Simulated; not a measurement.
# C₃H₉ClSi: single points with varied inputs

How do the results and run time of C₃H₉ClSi respond when the settings are drawn wide?

Computed with an electronic-structure code, Gaussian basis. Level: the settings change from run to run.

**1. The molecule**

The structure was relaxed beforehand with PBE0-D4 in a triple-zeta def2 set.

SMILES `CC(C)[SiH2]Cl`, 14 atoms, charge 0, spin multiplicity 1.

Atoms are counted from 1 here; the program's logs count them from 0.

Bond lengths: C1–C2 1.526 Å, C1–H6 1.093 Å, C1–H7 1.093 Å, C1–H8 1.094 Å, C2–C3 1.526 Å, C2–Si4 1.872 Å, C2–H9 1.100 Å, C3–H10 1.093 Å, C3–H11 1.093 Å, C3–H12 1.094 Å, Si4–Cl5 2.065 Å, Si4–H13 1.485 Å, Si4–H14 1.485 Å. Angles: C2–C1–H6 112.1°, C2–C1–H7 111.0°, C2–C1–H8 110.6°, H6–C1–H7 107.7°, H6–C1–H8 107.8°, H7–C1–H8 107.5°, C1–C2–C3 111.7°, C1–C2–Si4 111.7°, C1–C2–H9 108.6°, C3–C2–Si4 111.7°, C3–C2–H9 108.6°, Si4–C2–H9 104.1°, C2–C3–H10 111.0°, C2–C3–H11 112.1°, C2–C3–H12 110.6°, H10–C3–H11 107.7°, H10–C3–H12 107.5°, H11–C3–H12 107.8° and more.

**2. PBEsol/cc-pVDZ**

Set apart from the defaults: atoms shaken by 0.03 Å, relativity set to none.

in.yaml

```yaml
crystal:
  periodic: [false, false, false]
  atoms:
    - {symbol: C, position_ang: [0.099944, 1.009185, -1.151121]}
    - {symbol: C, position_ang: [-0.404871, 0.182298, 0.025883]}
    - {symbol: C, position_ang: [-0.803943, -1.280215, -0.368883]}
    - {symbol: Si, position_ang: [0.676542, 0.193620, 1.462914]}
    - {symbol: Cl, position_ang: [2.531413, -0.602397, 0.988596]}
    - {symbol: H, position_ang: [0.277648, 2.080229, -0.922551]}
    - {symbol: H, position_ang: [1.061029, 0.573431, -1.509538]}
    - {symbol: H, position_ang: [-0.630207, 0.960066, -1.958226]}
    - {symbol: H, position_ang: [-1.382384, 0.642723, 0.388128]}
    - {symbol: H, position_ang: [0.183195, -1.761460, -0.756533]}
    - {symbol: H, position_ang: [-1.180217, -1.838407, 0.400570]}
    - {symbol: H, position_ang: [-1.459155, -1.277680, -1.238897]}
    - {symbol: H, position_ang: [0.930840, 1.650966, 1.930044]}
    - {symbol: H, position_ang: [0.124272, -0.529935, 2.618993]}
basis:
  gaussian: {orbitals: cc-pVDZ}
hamiltonian: {xc: {name: PBEsol}, pseudopotentials: {relativity: none}}
output: {forces: true}
```

Run with:

```console
$ dft run in.yaml --threads 4 --pin off --events-out ev --progress --plain --max-ram 10444MiB
```

The program printed (excerpt; [...] marks lines left out):

```text
Functional definition: PBEsol
  name "PBEsol"
  cite "Perdew et al., Phys. Rev. Lett. 100, 136406 (2008) doi:10.1103/PhysRevLett.100.136406"
  cite "Perdew, Burke & Ernzerhof, Phys. Rev. Lett. 77, 3865 (1996) doi:10.1103/PhysRevLett.77.3865"
  parent pbesol
[...]
1564 factors; their error is unknown
[...]
mean field -23597.40898708 eV, -867.1887853770 hartree, gradient 1.8e-5 eV, S^2 0.000000; 0 other end points of the search recorded, 0 dependent functions left out
[...]
reference -23597.40902434 eV, -867.1887867462 hartree; 29, 29 occupied and 94, 94 virtual orbitals, 1564 factors
Total energy: -23597.40902434 eV, -867.1887867462 hartree
Atom 0 at     0.099944     1.009185    -1.151121 Å, force     0.543393    -0.362098     0.333051 eV/Å
Atom 1 at    -0.404871     0.182298     0.025883 Å, force    -2.431640    -0.452119    -0.981257 eV/Å
Atom 2 at    -0.803943    -1.280215    -0.368883 Å, force     3.840630     2.168867    -2.998109 eV/Å
Atom 3 at     0.676542     0.193620     1.462914 Å, force     0.964132     1.506695     1.316275 eV/Å
Atom 4 at     2.531413    -0.602397     0.988596 Å, force     0.428150    -0.271627    -0.118693 eV/Å
Atom 5 at     0.277648     2.080229    -0.922551 Å, force    -0.001847    -0.016164     0.194494 eV/Å
Atom 6 at     1.061029     0.573431    -1.509538 Å, force    -0.031929     0.106577    -0.143685 eV/Å
Atom 7 at    -0.630207     0.960066    -1.958226 Å, force    -0.396858    -0.001866    -0.684769 eV/Å
Atom 8 at    -1.382384     0.642723     0.388128 Å, force     0.546972     0.017846     0.031904 eV/Å
Atom 9 at     0.183195    -1.761460    -0.756533 Å, force    -1.187738     0.193876     0.532555 eV/Å
Atom 10 at    -1.180217    -1.838407     0.400570 Å, force    -1.338725    -1.878360     2.668729 eV/Å
Atom 11 at    -1.459155    -1.277680    -1.238897 Å, force    -0.648713     0.010835    -0.451360 eV/Å
Atom 12 at     0.930840     1.650966     1.930044 Å, force    -0.037064    -0.510060    -0.189683 eV/Å
Atom 13 at     0.124272    -0.529935     2.618993 Å, force    -0.248764    -0.512401     0.490548 eV/Å
Dipole moment:    -0.425581     0.067029    -0.150097 e Å
```

Run time: 1.2 s. Hardware: 4 threads of AMD EPYC 7B13, shared host.

Largest force 5.333 eV/Å, dipole 2.19 D.

**3. B3LYP5/def2-SVP**

Set apart from the defaults: atoms shaken by 0.03 Å.

in.yaml

```yaml
crystal:
  periodic: [false, false, false]
  atoms:
    - {symbol: C, position_ang: [0.076163, 0.977901, -1.136517]}
    - {symbol: C, position_ang: [-0.379579, 0.180874, -0.048175]}
    - {symbol: C, position_ang: [-0.716956, -1.283683, -0.397579]}
    - {symbol: Si, position_ang: [0.646999, 0.194377, 1.485729]}
    - {symbol: Cl, position_ang: [2.498953, -0.590675, 1.008151]}
    - {symbol: H, position_ang: [0.275011, 2.001321, -0.847756]}
    - {symbol: H, position_ang: [0.992088, 0.622786, -1.543907]}
    - {symbol: H, position_ang: [-0.560105, 1.035608, -1.957834]}
    - {symbol: H, position_ang: [-1.423605, 0.634706, 0.372069]}
    - {symbol: H, position_ang: [0.128854, -1.770225, -0.737857]}
    - {symbol: H, position_ang: [-1.151253, -1.888792, 0.401987]}
    - {symbol: H, position_ang: [-1.480666, -1.300780, -1.161974]}
    - {symbol: H, position_ang: [0.936708, 1.632391, 1.895948]}
    - {symbol: H, position_ang: [0.137597, -0.494563, 2.618769]}
basis:
  gaussian: {orbitals: def2-SVP}
hamiltonian: {xc: {name: B3LYP5}}
output: {forces: true}
```

The command is unchanged.

The program printed (excerpt; [...] marks lines left out):

```text
Functional definition: B3LYP5
  name "B3LYP5"
  cite "Stephens, Devlin, Chabalowski & Frisch, J. Phys. Chem. 98, 11623 (1994) doi:10.1021/j100096a001"
  cite "Becke, Phys. Rev. A 38, 3098 (1988) doi:10.1103/PhysRevA.38.3098"
  cite "Lee, Yang & Parr, Phys. Rev. B 37, 785 (1988) doi:10.1103/PhysRevB.37.785"
  cite "Vosko, Wilk & Nusair, Can. J. Phys. 58, 1200 (1980) doi:10.1139/p80-159"
[...]
1223 factors; integrals over basis functions are off by at most 1.4e-3 eV
[...]
mean field -23645.40470350 eV, -868.9525954228 hartree, gradient 4.4e-5 eV, S^2 0.000000; 0 other end points of the search recorded, 0 dependent functions left out
[...]
reference -23645.40495788 eV, -868.9526047710 hartree; 29, 29 occupied and 94, 94 virtual orbitals, 1223 factors
Total energy: -23645.40495788 eV, -868.9526047710 hartree
[...]
Atom 4 at     2.498953    -0.590675     1.008151 Å, force     0.560047    -0.385049    -0.061126 eV/Å
Atom 5 at     0.275011     2.001321    -0.847756 Å, force     0.120761     0.756663     0.269492 eV/Å
Atom 6 at     0.992088     0.622786    -1.543907 Å, force     1.417913    -0.602205    -0.444206 eV/Å
Atom 7 at    -0.560105     1.035608    -1.957834 Å, force    -1.842113    -0.029693    -1.787516 eV/Å
Atom 8 at    -1.423605     0.634706     0.372069 Å, force     1.915153    -0.677839    -0.723099 eV/Å
Atom 9 at     0.128854    -1.770225    -0.737857 Å, force     2.190370    -1.373657    -1.015163 eV/Å
Atom 10 at    -1.151253    -1.888792     0.401987 Å, force     0.068996     0.093013     0.587848 eV/Å
Atom 11 at    -1.480666    -1.300780    -1.161974 Å, force    -0.381203    -0.053506    -0.818930 eV/Å
Atom 12 at     0.936708     1.632391     1.895948 Å, force    -0.198533    -0.425902    -0.058284 eV/Å
Atom 13 at     0.137597    -0.494563     2.618769 Å, force    -0.685688    -0.822888     0.943093 eV/Å
Dipole moment:    -0.400401     0.036752    -0.102310 e Å
```

It took 1.6 s on 4 threads of AMD EPYC 7B13, shared host.

Largest force 5.743 eV/Å, dipole 1.99 D.

**4. wB97X/def2-TZVPD**

in.yaml

```yaml
crystal:
  periodic: [false, false, false]
  atoms:
    - {symbol: C, position_ang: [0.083721, 0.997681, -1.145274]}
    - {symbol: C, position_ang: [-0.452123, 0.169162, 0.019042]}
    - {symbol: C, position_ang: [-0.748499, -1.268388, -0.399098]}
    - {symbol: Si, position_ang: [0.689631, 0.237738, 1.500771]}
    - {symbol: Cl, position_ang: [2.516681, -0.590452, 1.010822]}
    - {symbol: H, position_ang: [0.252507, 2.040428, -0.865018]}
    - {symbol: H, position_ang: [1.032276, 0.593436, -1.508959]}
    - {symbol: H, position_ang: [-0.620870, 0.986836, -1.982337]}
    - {symbol: H, position_ang: [-1.384977, 0.629591, 0.377079]}
    - {symbol: H, position_ang: [0.162166, -1.775414, -0.729351]}
    - {symbol: H, position_ang: [-1.177528, -1.854327, 0.417575]}
    - {symbol: H, position_ang: [-1.456955, -1.288917, -1.232713]}
    - {symbol: H, position_ang: [0.944158, 1.637452, 1.925591]}
    - {symbol: H, position_ang: [0.147112, -0.543927, 2.640571]}
basis:
  gaussian: {orbitals: def2-TZVPD}
hamiltonian: {xc: {name: wB97X}}
```

Same command.

The program printed (excerpt; [...] marks lines left out):

```text
Functional definition: wB97X
  name "wB97X"
  cite "Chai & Head-Gordon, J. Chem. Phys. 128, 084106 (2008) doi:10.1063/1.2834918"
  cite "Becke, J. Chem. Phys. 107, 8554 (1997) doi:10.1063/1.475007"
[...]
  # The coefficients of nought are those of the uniform gas.
[...]
      + exact_x_lr(omega)
[...]
      + integral(e_c_pw_opposite_spin*poly(b97_u_opposite, 1, cos1, cos2, cos3, cos4))
1554 factors; their error is unknown
575 factors; integrals over basis functions are off by at most 3.9e-5 eV
[...]
mean field -23660.80932470 eV, -869.5187048102 hartree, gradient 1.9e-5 eV, S^2 0.000000; 0 other end points of the search recorded, 0 dependent functions left out
reference -23660.80927182 eV, -869.5187028670 hartree; 29, 29 occupied and 252, 252 virtual orbitals, 1554 factors
Total energy: -23660.80927182 eV, -869.5187028670 hartree
```

Run time: 9.5 s. Hardware: 4 threads of AMD EPYC 7B13, shared host; peak memory 0.96 GiB.

**5. PBE0/def2-mTZVPP**

Set apart from the defaults: D3(BJ) with three-body dispersion, high accuracy.

Edit in.yaml of step 4 so:

```diff
@@ -18,3 +18,4 @@
 basis:
-  gaussian: {orbitals: def2-TZVPD}
-hamiltonian: {xc: {name: wB97X}}
+  gaussian: {orbitals: def2-mTZVPP}
+hamiltonian: {xc: {name: PBE0}, dispersion: d3bjatm}
+accuracy: high
```

The command is unchanged.

The program printed:

```text
Functional definition: PBE0
  name "PBE0"
  cite "Adamo & Barone, J. Chem. Phys. 110, 6158 (1999) doi:10.1063/1.478522"
  cite "Perdew, Burke & Ernzerhof, Phys. Rev. Lett. 77, 3865 (1996) doi:10.1103/PhysRevLett.77.3865"
  parent pbe
  parameter a = 0.25
  parameter kappa = 0.804
  parameter beta = 0.06672455060314922
  exchange = (1 - a)*pbe_x(kappa = kappa, mu = beta*pi^2/3) + a*exact_x
  correlation = pbe_c(beta = beta)
3454 factors; integrals over basis functions are off by at most 1.5e-8 eV
mean field evaluation 1: about -23641.1239 eV, gradient 6.0e1 eV
mean field evaluation 2: about -23635.2009 eV, gradient 7.5e1 eV
mean field evaluation 4: about -23649.4500 eV, gradient 3.1e0 eV
mean field evaluation 8: about -23649.7518 eV, gradient 2.5e-1 eV
mean field evaluation 16: about -23649.7520 eV, gradient 3.1e-5 eV
mean field -23649.75202919 eV, -869.1123566949 hartree, gradient 9.0e-8 eV, S^2 0.000000; 0 other end points of the search recorded, 0 dependent functions left out
reference -23649.75203228 eV, -869.1123568086 hartree; 29, 29 occupied and 127, 127 virtual orbitals, 3454 factors
Total energy: -23650.06341282 eV, -869.1237998324 hartree
```

Wall time 6 s (4 threads of AMD EPYC 7B13, shared host); peak memory 0.86 GiB.

**6. B97M-V/cc-pVTZ-DK**

Set apart from the defaults: multiplicity 3, atoms shaken by 0.03 Å.

in.yaml

```yaml
crystal:
  periodic: [false, false, false]
  atoms:
    - {symbol: C, position_ang: [0.122386, 0.974681, -1.156609]}
    - {symbol: C, position_ang: [-0.462047, 0.123190, 0.014439]}
    - {symbol: C, position_ang: [-0.717560, -1.247473, -0.448369]}
    - {symbol: Si, position_ang: [0.703005, 0.218887, 1.467903]}
    - {symbol: Cl, position_ang: [2.514134, -0.609066, 1.013327]}
    - {symbol: H, position_ang: [0.265027, 2.049033, -0.803039]}
    - {symbol: H, position_ang: [1.060873, 0.599338, -1.492638]}
    - {symbol: H, position_ang: [-0.636870, 0.999438, -1.960737]}
    - {symbol: H, position_ang: [-1.368038, 0.681585, 0.364294]}
    - {symbol: H, position_ang: [0.092581, -1.787182, -0.722681]}
    - {symbol: H, position_ang: [-1.169027, -1.901383, 0.386078]}
    - {symbol: H, position_ang: [-1.427036, -1.241493, -1.211223]}
    - {symbol: H, position_ang: [0.963115, 1.630288, 1.908798]}
    - {symbol: H, position_ang: [0.193016, -0.557369, 2.653797]}
basis:
  gaussian: {orbitals: cc-pVTZ-DK}
magnetization: {spin_polarized: true, initial_magnetization: 2}
hamiltonian: {xc: {name: B97M-V}}
output: {forces: true}
```

Launched as before.

The program printed (excerpt; [...] marks lines left out):

```text
Functional definition: B97M-V
  name "B97M-V"
  cite "Mardirossian & Head-Gordon, J. Chem. Phys. 142, 074111 (2015) doi:10.1063/1.4907719"
  cite "Becke, J. Chem. Phys. 107, 8554 (1997) doi:10.1063/1.475007"
  cite "Vydrov & Van Voorhis, J. Chem. Phys. 133, 244103 (2010) doi:10.1063/1.3521275"
  # Of w^i u^j: cxij and so on, Table III.
[...]
  gx(w, u) = cx00 + cx01*u + cx02*u^2 + (cx10 + cx11*u)*w
  gss(w, u) = css00 + css02*u^2 + css10*w + (css32*w^3 + css42*w^4)*u^2
  gos(w, u) = cos00 + cos01*u + cos03*u^3 + cos10*w + cos32*w^3*u^2
[...]
      + integral(e_c_pw_mod_opposite_spin*gos(b97_w_opposite, b97_u_opposite)) + vv10(b, c)
1582 factors; their error is unknown
[...]
mean field -23705.32420490 eV, -871.1545964841 hartree, gradient 6.2e-6 eV, S^2 2.003795; 8 other end points of the search recorded, 0 dependent functions left out
[...]
Atom 4 at     2.514134    -0.609066     1.013327 Å, force     2.723699    -1.293593    -0.472605 eV/Å
Atom 5 at     0.265027     2.049033    -0.803039 Å, force    -0.089596    -1.437435    -0.641957 eV/Å
Atom 6 at     1.060873     0.599338    -1.492638 Å, force     0.532478    -0.271119    -0.414192 eV/Å
Atom 7 at    -0.636870     0.999438    -1.960737 Å, force     0.000005    -0.194947     0.240852 eV/Å
Atom 8 at    -1.368038     0.681585     0.364294 Å, force     0.358643    -0.745543    -0.077351 eV/Å
Atom 9 at     0.092581    -1.787182    -0.722681 Å, force     2.719264    -1.191498    -1.156564 eV/Å
Atom 10 at    -1.169027    -1.901383     0.386078 Å, force     0.411196     1.042828    -1.182305 eV/Å
Atom 11 at    -1.427036    -1.241493    -1.211223 Å, force    -1.415492     0.240304    -1.498411 eV/Å
Atom 12 at     0.963115     1.630288     1.908798 Å, force    -0.078454    -0.189783    -0.592746 eV/Å
Atom 13 at     0.193016    -0.557369     2.653797 Å, force    -0.107859    -0.403320    -0.543117 eV/Å
Dipole moment:    -0.391243    -0.046839    -0.378366 e Å
```

It took 40 s on 4 threads of AMD EPYC 7B13, shared host; peak memory 1 GiB.

Largest force 4.942 eV/Å, dipole 2.62 D, ⟨S²⟩ 2.004.

(Part 1 of 2 ends here.)
